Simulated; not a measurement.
# CH6O2Si: a few dozen steps of dynamics

What does CH6O2Si do in its first 15 fs with a Nosé-Hoover thermostat, with the temperature set to 300 K?

Program: an electronic-structure code, Gaussian basis. Level of theory: PBE/def2-SVP. These are calculated values, not measurements.

## (1) Structure used throughout

The structure was relaxed beforehand with PBE0-D4 in a triple-zeta def2 set.

SMILES `OC[SiH2]O`, 10 atoms, charge 0, spin multiplicity 1.

Atoms are counted from 1 here; the program's logs count them from 0.

Bond lengths: O1–C2 1.422 Å, O1–H5 0.962 Å, C2–Si3 1.881 Å, C2–H6 1.094 Å, C2–H7 1.101 Å, Si3–O4 1.658 Å, Si3–H8 1.492 Å, Si3–H9 1.482 Å, O4–H10 0.957 Å. Angles: C2–O1–H5 108.0°, O1–C2–Si3 110.3°, O1–C2–H6 107.1°, O1–C2–H7 111.3°, Si3–C2–H6 110.6°, Si3–C2–H7 111.0°, H6–C2–H7 106.3°, C2–Si3–O4 107.3°, C2–Si3–H8 111.0°, C2–Si3–H9 110.8°, O4–Si3–H8 110.9°, O4–Si3–H9 106.1°, H8–Si3–H9 110.6°, Si3–O4–H10 117.7°.

Geometry (Å):

```
atom     x (Å)     y (Å)     z (Å)
  O1  -1.44389   1.14812   0.18256
  C2  -0.24297   0.71720   0.81117
 Si3   0.37536  -0.87298   0.01946
  O4   0.33047  -0.65472  -1.62328
  H5  -1.32602   1.07020  -0.76925
  H6  -0.47372   0.55731   1.86888
  H7   0.52909   1.50154   0.77798
  H8   1.75849  -1.19510   0.47553
  H9  -0.54549  -1.99723   0.30996
 H10   1.12177  -0.32555  -2.05011
```

## (2) The run

The input, in.yaml:

```yaml
crystal:
  periodic: [false, false, false]
  atoms:
    - {symbol: O, position_ang: [-1.443887, 1.148124, 0.182561]}
    - {symbol: C, position_ang: [-0.242975, 0.717202, 0.811168]}
    - {symbol: Si, position_ang: [0.375364, -0.872979, 0.019459]}
    - {symbol: O, position_ang: [0.330473, -0.654715, -1.623279]}
    - {symbol: H, position_ang: [-1.326022, 1.070196, -0.769250]}
    - {symbol: H, position_ang: [-0.473717, 0.557312, 1.868885]}
    - {symbol: H, position_ang: [0.529092, 1.501538, 0.777983]}
    - {symbol: H, position_ang: [1.758485, -1.195102, 0.475526]}
    - {symbol: H, position_ang: [-0.545487, -1.997227, 0.309958]}
    - {symbol: H, position_ang: [1.121772, -0.325550, -2.050113]}
basis:
  gaussian: {orbitals: def2-SVP}
hamiltonian: {xc: {name: PBE}}
md: {timestep: 0.5 fs, n_steps: 30, ensemble: nvt_nose_hoover, temperature: 300, initial_velocities: maxwell_boltzmann, seed: 959}
```

Started as:

```
> dft run in.yaml --threads 2 --pin off --events-out ev --progress --plain --max-ram 4352MiB
```

The log of the run:

```text
Functional definition: PBE
  name "PBE"
  cite "Perdew, Burke & Ernzerhof, Phys. Rev. Lett. 77, 3865 (1996) doi:10.1103/PhysRevLett.77.3865"
  parent pbe
  parameter kappa = 0.804
  parameter beta = 0.06672455060314922
  exchange = pbe_x(kappa = kappa, mu = beta*pi^2/3)
  correlation = pbe_c(beta = beta)
988 factors; their error is unknown
mean field evaluation 1: about -13080.6134 eV, gradient 7.1e1 eV
mean field evaluation 2: about -13047.9894 eV, gradient 1.4e2 eV
mean field evaluation 4: about -13090.2204 eV, gradient 1.0e1 eV
mean field evaluation 8: about -13090.4432 eV, gradient 2.4e-1 eV
mean field evaluation 16: about -13090.3878 eV, gradient 7.4e-5 eV
mean field -13090.38776226 eV, -481.0628772795 hartree, gradient 1.1e-5 eV, S^2 0.000000; 0 other end points of the search recorded, 0 dependent functions left out
the calculation of the forces begins
reference -13090.38779437 eV, -481.0628784596 hartree; 21, 21 occupied and 69, 69 virtual orbitals, 988 factors
md step     0: t =     0.00 fs  T =   300.0 K  F+E_penalty+E_count = -13090.38776226 eV  E_kin = 0.310224 eV  conserved = -13090.07753826 eV  (27 SCF iters)
these checks for a lower state are left out or cut short: starts, cluster_reference, orbital_swaps, neighbouring_geometries, increment
988 factors; their error is unknown
mean field -13090.38813733 eV, -481.0628910630 hartree, gradient 1.6e-5 eV, S^2 0.000000; 0 other end points of the search recorded, 0 dependent functions left out
the calculation of the forces begins
reference -13090.38816941 eV, -481.0628922422 hartree; 21, 21 occupied and 69, 69 virtual orbitals, 988 factors
md step     1: t =     0.50 fs  T =   300.7 K  F+E_penalty+E_count = -13090.38813733 eV  E_kin = 0.310912 eV  conserved = -13090.07722498 eV  (30 SCF iters)
these checks for a lower state are left out or cut short: starts, cluster_reference, orbital_swaps, neighbouring_geometries, increment
988 factors; their error is unknown
mean field evaluation 32: about -13090.3718 eV, gradient 1.6e-5 eV
mean field -13090.37183658 eV, -481.0622920217 hartree, gradient 1.6e-5 eV, S^2 0.000000; 0 other end points of the search recorded, 0 dependent functions left out
the calculation of the forces begins
reference -13090.37186867 eV, -481.0622932008 hartree; 21, 21 occupied and 69, 69 virtual orbitals, 988 factors
md step     2: t =     1.00 fs  T =   285.5 K  F+E_penalty+E_count = -13090.37183658 eV  E_kin = 0.295240 eV  conserved = -13090.07659702 eV  (30 SCF iters)
[... from here on, the SCF cycles and remarks between the steps are left out ...]
md step     3: t =     1.50 fs  T =   263.0 K  F+E_penalty+E_count = -13090.34802853 eV  E_kin = 0.271986 eV  conserved = -13090.07604365 eV  (29 SCF iters)
md step     4: t =     2.00 fs  T =   240.9 K  F+E_penalty+E_count = -13090.32493969 eV  E_kin = 0.249137 eV  conserved = -13090.07580556 eV  (30 SCF iters)
md step     5: t =     2.50 fs  T =   222.8 K  F+E_penalty+E_count = -13090.30621976 eV  E_kin = 0.230394 eV  conserved = -13090.07583305 eV  (30 SCF iters)
md step     6: t =     3.00 fs  T =   208.5 K  F+E_penalty+E_count = -13090.29154449 eV  E_kin = 0.215657 eV  conserved = -13090.07590252 eV  (30 SCF iters)
md step     7: t =     3.50 fs  T =   197.3 K  F+E_penalty+E_count = -13090.27982137 eV  E_kin = 0.203996 eV  conserved = -13090.07584961 eV  (30 SCF iters)
md step     8: t =     4.00 fs  T =   189.6 K  F+E_penalty+E_count = -13090.27167756 eV  E_kin = 0.196035 eV  conserved = -13090.07567962 eV  (30 SCF iters)
md step     9: t =     4.50 fs  T =   187.6 K  F+E_penalty+E_count = -13090.26949180 eV  E_kin = 0.194026 eV  conserved = -13090.07551881 eV  (30 SCF iters)
md step    10: t =     5.00 fs  T =   193.5 K  F+E_penalty+E_count = -13090.27556636 eV  E_kin = 0.200131 eV  conserved = -13090.07550794 eV  (30 SCF iters)
md step    11: t =     5.50 fs  T =   207.3 K  F+E_penalty+E_count = -13090.28999999 eV  E_kin = 0.214372 eV  conserved = -13090.07572547 eV  (30 SCF iters)
md step    12: t =     6.00 fs  T =   225.8 K  F+E_penalty+E_count = -13090.30949051 eV  E_kin = 0.233465 eV  conserved = -13090.07615265 eV  (30 SCF iters)
md step    13: t =     6.50 fs  T =   242.9 K  F+E_penalty+E_count = -13090.32765179 eV  E_kin = 0.251147 eV  conserved = -13090.07666795 eV  (30 SCF iters)
md step    14: t =     7.00 fs  T =   251.5 K  F+E_penalty+E_count = -13090.33692201 eV  E_kin = 0.260053 eV  conserved = -13090.07707153 eV  (30 SCF iters)
md step    15: t =     7.50 fs  T =   246.3 K  F+E_penalty+E_count = -13090.33163679 eV  E_kin = 0.254727 eV  conserved = -13090.07715461 eV  (30 SCF iters)
md step    16: t =     8.00 fs  T =   226.9 K  F+E_penalty+E_count = -13090.31116392 eV  E_kin = 0.234642 eV  conserved = -13090.07680884 eV  (30 SCF iters)
md step    17: t =     8.50 fs  T =   198.8 K  F+E_penalty+E_count = -13090.28142114 eV  E_kin = 0.205624 eV  conserved = -13090.07612580 eV  (30 SCF iters)
md step    18: t =     9.00 fs  T =   172.4 K  F+E_penalty+E_count = -13090.25335000 eV  E_kin = 0.178321 eV  conserved = -13090.07539562 eV  (27 SCF iters)
md step    19: t =     9.50 fs  T =   158.5 K  F+E_penalty+E_count = -13090.23844020 eV  E_kin = 0.163875 eV  conserved = -13090.07497014 eV  (30 SCF iters)
md step    20: t =    10.00 fs  T =   163.1 K  F+E_penalty+E_count = -13090.24333163 eV  E_kin = 0.168699 eV  conserved = -13090.07507919 eV  (30 SCF iters)
md step    21: t =    10.50 fs  T =   184.8 K  F+E_penalty+E_count = -13090.26628106 eV  E_kin = 0.191073 eV  conserved = -13090.07570279 eV  (30 SCF iters)
md step    22: t =    11.00 fs  T =   214.1 K  F+E_penalty+E_count = -13090.29745689 eV  E_kin = 0.221448 eV  conserved = -13090.07656406 eV  (30 SCF iters)
md step    23: t =    11.50 fs  T =   238.4 K  F+E_penalty+E_count = -13090.32316893 eV  E_kin = 0.246527 eV  conserved = -13090.07726733 eV  (30 SCF iters)
md step    24: t =    12.00 fs  T =   246.7 K  F+E_penalty+E_count = -13090.33194555 eV  E_kin = 0.255133 eV  conserved = -13090.07751696 eV  (30 SCF iters)
md step    25: t =    12.50 fs  T =   234.7 K  F+E_penalty+E_count = -13090.31919266 eV  E_kin = 0.242722 eV  conserved = -13090.07725575 eV  (30 SCF iters)
md step    26: t =    13.00 fs  T =   205.5 K  F+E_penalty+E_count = -13090.28829168 eV  E_kin = 0.212516 eV  conserved = -13090.07663752 eV  (30 SCF iters)
md step    27: t =    13.50 fs  T =   167.7 K  F+E_penalty+E_count = -13090.24840502 eV  E_kin = 0.173429 eV  conserved = -13090.07590509 eV  (31 SCF iters)
md step    28: t =    14.00 fs  T =   132.0 K  F+E_penalty+E_count = -13090.21076852 eV  E_kin = 0.136479 eV  conserved = -13090.07527702 eV  (30 SCF iters)
md step    29: t =    14.50 fs  T =   107.7 K  F+E_penalty+E_count = -13090.18518811 eV  E_kin = 0.111324 eV  conserved = -13090.07490074 eV  (30 SCF iters)
these checks for a lower state are left out or cut short: starts, cluster_reference, orbital_swaps, neighbouring_geometries, increment
988 factors; their error is unknown
mean field -13090.17759591 eV, -481.0551538085 hartree, gradient 1.9e-5 eV, S^2 0.000000; 0 other end points of the search recorded, 0 dependent functions left out
the calculation of the forces begins
reference -13090.17762841 eV, -481.0551550031 hartree; 21, 21 occupied and 69, 69 virtual orbitals, 988 factors
988 factors; their error is unknown
mean field evaluation 256: about -13090.2349 eV, gradient 3.0e-1 eV
mean field -13090.17759591 eV, -481.0551538085 hartree, gradient 1.9e-5 eV, S^2 0.000000; 1 other end points of the search recorded, 0 dependent functions left out
the calculation of the forces begins
reference -13090.17762841 eV, -481.0551550031 hartree; 21, 21 occupied and 69, 69 virtual orbitals, 988 factors
md step    30: t =    15.00 fs  T =   100.4 K  F+E_penalty+E_count = -13090.17759591 eV  E_kin = 0.103833 eV  conserved = -13090.07484652 eV  (28 SCF iters)
Total energy: -13090.17762841 eV, -481.0551550031 hartree
Atom 0 at    -1.473068     1.134692     0.222165 Å, force     0.272599     0.345601    -0.488632 eV/Å
Atom 1 at    -0.247279     0.763455     0.850313 Å, force     0.855622     0.091553     1.284798 eV/Å
Atom 2 at     0.353082    -0.864894     0.026053 Å, force     0.238668     0.543674    -1.021249 eV/Å
Atom 3 at     0.379803    -0.704232    -1.721432 Å, force     1.077154     0.412791     0.796075 eV/Å
Atom 4 at    -1.262181     1.255825    -0.743980 Å, force    -0.167122    -0.168231     0.825833 eV/Å
Atom 5 at    -0.399143     0.608888     2.019900 Å, force    -0.069022     0.158194    -1.949887 eV/Å
Atom 6 at     0.593179     1.570708     0.824048 Å, force    -0.939139    -0.634379    -0.141400 eV/Å
Atom 7 at     1.740510    -1.185794     0.441968 Å, force     0.458641    -0.144379     0.226934 eV/Å
Atom 8 at    -0.554732    -1.975832     0.398624 Å, force    -0.276699    -0.193427    -0.117125 eV/Å
Atom 9 at     1.298778    -0.439925    -2.048450 Å, force    -1.450701    -0.411396     0.584652 eV/Å
Dipole moment:     0.457484     0.127979    -0.073781 e Å
```

Wall time 46 s (2 threads of Arm Neoverse V1, shared host).

## (3) Frames and traces

One row in 2; energies are counted from the first frame:

```
time (fs)  T (K)  potential (meV)  conserved (meV)  C2–H6 (Å)
      0.0    300              0.0             0.00      1.094
      1.0    286             15.9             0.94      1.134
      2.0    241             62.8             1.73      1.167
      3.0    209             96.2             1.63      1.185
      4.0    190            116.1             1.86      1.185
      5.0    194            112.2             2.03      1.166
      6.0    226             78.3             1.38      1.133
      7.0    251             50.8             0.47      1.093
      8.0    227             76.6             0.73      1.060
      9.0    172            134.4             2.14      1.045
     10.0    163            144.4             2.46      1.055
     11.0    214             90.3             0.97      1.086
     12.0    247             55.8             0.02      1.126
     13.0    206             99.5             0.90      1.162
     14.0    132            177.0             2.26      1.185
     15.0    100            210.2             2.69      1.189
```

Positions (Å) and forces (eV/Å) at 15.0 fs:

```xyz
10

O    -1.473    1.135    0.222    0.273    0.346   -0.489
C    -0.247    0.763    0.850    0.856    0.092    1.285
Si    0.353   -0.865    0.026    0.239    0.544   -1.021
O     0.380   -0.704   -1.721    1.077    0.413    0.796
H    -1.262    1.256   -0.744   -0.167   -0.168    0.826
H    -0.399    0.609    2.020   -0.069    0.158   -1.950
H     0.593    1.571    0.824   -0.939   -0.634   -0.141
H     1.741   -1.186    0.442    0.459   -0.144    0.227
H    -0.555   -1.976    0.399   -0.277   -0.193   -0.117
H     1.299   -0.440   -2.048   -1.451   -0.411    0.585
```

## (4) Outcome

| quantity | value |
| --- | --- |
| length | 30 steps of 0.5 fs |
| temperature, first and last frame | 300, 100 K |
| temperature, second half | mean 187 K, from 100 to 247 K |
| swing of the potential | 211 meV |
| largest change of the conserved energy | 2.69 meV |
| range of C2–H6 | 1.045 to 1.190 Å |

What this shows: From 300 K at the start the temperature swings between 100 and 301 K: with 10 atoms it has no steady value yet; starting near a minimum, about half of the kinetic energy flows into the potential. The conserved energy moves by 2.69 meV, 1.3 % of the potential's swing, so the step is short enough for this stretch. C2–H6 swings most, by 0.14 Å; no bond breaks. A run of 15 fs gives no averages.
